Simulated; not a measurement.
# SnO2: interstitial N, part 3 of 4

Aim: put interstitial N into a supercell of SnO2 (Pnnm host), relax it, and see where its spin, its levels and any extra charge sit.

DFT PBE, scalar-relativistic, plane waves, PAW.

**5. Energy-resolved densities of the defect cell**

File input.yaml:

```yaml
crystal:
  lattice:
    - [-4.788004, -4.866582, 3.240898]
    - [-4.788004, 4.866582, 3.240898]
    - [-9.576008, 0.0, -6.481796]
  atoms:
    - { symbol: Sn, position: [0.7498394242, 0.2491974633, 0.7496847493] }
    - { symbol: Sn, position: [-0.0009635527, 0.4988000348, 0.5027691385] }
    - { symbol: Sn, position: [0.248831796, 0.7492410831, 0.7489435168] }
    - { symbol: Sn, position: [0.2486736687, 0.7491989429, 0.2524519808] }
    - { symbol: Sn, position: [0.5080904996, -0.0072865964, 0.0001752433] }
    - { symbol: Sn, position: [0.4976822169, -0.0010443301, 0.5020163932] }
    - { symbol: Sn, position: [0.7394110858, 0.2555032224, 0.2516306276] }
    - { symbol: Sn, position: [-0.0007763374, 0.4989931464, -0.0008223841] }
    - { symbol: Sn, position: [0.0098167364, -0.0073830027, -0.0030655003] }
    - { symbol: Sn, position: [0.2512941325, 0.2492432362, 0.7515671543] }
    - { symbol: Sn, position: [0.4957896044, 0.5079224467, -0.0004354991] }
    - { symbol: Sn, position: [0.4975824751, 0.500372179, 0.5028401709] }
    - { symbol: Sn, position: [0.7522216378, 0.7402157869, 0.2520846643] }
    - { symbol: Sn, position: [0.7502134516, 0.7477475324, 0.7487817135] }
    - { symbol: Sn, position: [-0.0035249048, -0.0011378102, 0.500117161] }
    - { symbol: Sn, position: [0.2378044729, 0.255673994, 0.2547816233] }
    - { symbol: O, position: [0.781956026, 0.0652894149, 0.9163967651], spin: 0.07 }
    - { symbol: O, position: [0.0198922003, 0.3265810546, 0.6755335395] }
    - { symbol: O, position: [0.2675066879, 0.5787369947, 0.9238559364] }
    - { symbol: O, position: [0.2684114893, 0.5758770786, 0.4257535032] }
    - { symbol: O, position: [0.5227418581, 0.806991913, 0.1740972483], spin: 0.07 }
    - { symbol: O, position: [0.5194946173, 0.8232560956, 0.6733230638] }
    - { symbol: O, position: [0.7669074239, 0.0755088233, 0.4215046514] }
    - { symbol: O, position: [0.0119665118, 0.3286533758, 0.1751170126] }
    - { symbol: O, position: [0.8235048275, 0.0193939423, 0.6721672514] }
    - { symbol: O, position: [0.0677238765, 0.2700615768, 0.4267777187] }
    - { symbol: O, position: [0.3260990535, 0.5186403812, 0.6756802614] }
    - { symbol: O, position: [0.3229632675, 0.5197307855, 0.1743171836], spin: 0.01 }
    - { symbol: O, position: [0.5760350137, 0.7716622491, 0.9203150589] }
    - { symbol: O, position: [0.5754292177, 0.7708296308, 0.4223587761] }
    - { symbol: O, position: [0.8439853468, 0.0111203368, 0.1775707706], spin: 0.01 }
    - { symbol: O, position: [0.0763857262, 0.2664298619, 0.9256847319] }
    - { symbol: O, position: [0.6722608851, 0.4774563828, 0.829199215] }
    - { symbol: O, position: [0.9214380934, 0.7295922719, 0.5758856534] }
    - { symbol: O, position: [0.1796023451, 0.9780315898, 0.8249560495] }
    - { symbol: O, position: [0.1715647943, 0.9816621918, 0.326035468] }
    - { symbol: O, position: [0.4055863102, 0.2361598334, 0.0746807036], spin: 0.01 }
    - { symbol: O, position: [0.4243800173, 0.2286848936, 0.57970022] }
    - { symbol: O, position: [0.6718523788, 0.4765454162, 0.3313029371] }
    - { symbol: O, position: [0.9248801141, 0.7284331374, 0.077152723], spin: 0.01 }
    - { symbol: O, position: [0.4807271084, 0.172575378, 0.8301772686] }
    - { symbol: O, position: [0.7281525614, 0.4250480947, 0.5784344914] }
    - { symbol: O, position: [0.9794157171, 0.6723519826, 0.8259193209] }
    - { symbol: O, position: [0.9806432835, 0.6687064926, 0.3277046506] }
    - { symbol: O, position: [0.2358650576, 0.9195775705, 0.0765343678] }
    - { symbol: O, position: [0.2277670897, 0.9214522784, 0.5762092788] }
    - { symbol: O, position: [0.4647423819, 0.1839860669, 0.3361130246], spin: 0.07 }
    - { symbol: O, position: [0.7253523162, 0.4408095233, 0.0772961971], spin: 0.07 }
    - { symbol: "N", position: [0.6244173926, 0.1236137651, 0.1268701884], spin: 0.89 }
magnetization:
  spin_polarized: true
basis:
  ecutwfc: 420
  fft_grid_basis: typed
kpoints:
  mp_grid: { grid: [2, 2, 1] }
hamiltonian:
  xc: pbe
  pseudopotentials: { kind: paw }
scf:
  occupations: { method: gaussian, width: 0.05 }
  n_extra_bands: 18
output:
  forces: true
  stress: false
  eigenvalues: true
  bader: false
  write_density: false
  volumetric_format: npy
  populations: true
  band_densities:
    - { e_range: [-0.25, 0.25] }
    - { e_range: [-1.2, 0.0] }
    - { e_range: [0.0, 1.2] }
  dos:
    e_range: [-30, 8]
    de: 0.02
    method: { smearing: { sigma: 0.03, scheme: gaussian } }
    projected: { site_lists: { "N": ["N"], O: [O], Sn: [Sn] } }
checkpoint:
  read: start.run
  write: ck
  compress: false
  write_wavefunctions: false
  write_every: 100000
```

The run is started by

```console
$ dft run input.yaml --threads 4 --pin off --max-ram 10240MiB --backend cpu --events-out ev --progress --plain --runs-dir out
```

Output (excerpt; [...] marks lines left out):

```text
Warning: the band count 229 (scf.n_extra_bands) hosts the net moment |M| = 1.2100 μB (N_el = 421) but caps the reachable moment at 2·n_bands − N_el = 37.0000 μB, below the 261 bands that the automatic rule leaves for it — a moment growing past the seed, or the majority channel's smearing [...]
Warning: checkpoint.read: spin seed differs: saved 3f98440b8bb8…, current 0116b79397fc…; the loaded state replaces the seed-built initial guess (but the starting_ns of a DFT+U solve that opens without the state's occupation matrices), so the run may converge into the producing seed's [...]
Warning: RAYON_NUM_THREADS=4 ignored (pool sized by the plan → 4); use --threads N
[...]
    37      O      6.7969     0.0029
    38      O      6.7939     0.0032
    39      O      6.7903     0.0069
    40      O      6.7943     0.0002
    41      O      6.7969     0.0002
    42      O      6.7969     0.0002
    43      O      6.7969     0.0007
    44      O      6.7943     0.0006
    45      O      6.7981     0.0007
    46      O      6.7691     0.0767
    47      O      6.7670     0.0785
    48      N      5.2299     1.1961
  spilling = 0.004839 (of n_electrons = 421.000000)
--- Band densities, each state counted as filled ---
  window                                       electrons  max residual (eV)  cut levels
  e_range: [-0.25, 0.25]             0.000000 + 1.000000             5.8e-7           0
  e_range: [-1.2, 0]                 2.500000 + 1.000000             1.6e-6           0
  e_range: [0, 1.2]                  0.000000 + 1.250000             8.0e-7           0
```

It took 2.1 min on 4 threads of Arm Neoverse V1, shared host; peak memory 3.6 GiB.

A state near the Fermi level.

Its character is N 2p (55 %) and O 2p (40 %).
The perfect supercell's gap is 0.8 eV at this level.

[end of part 3 of 4]
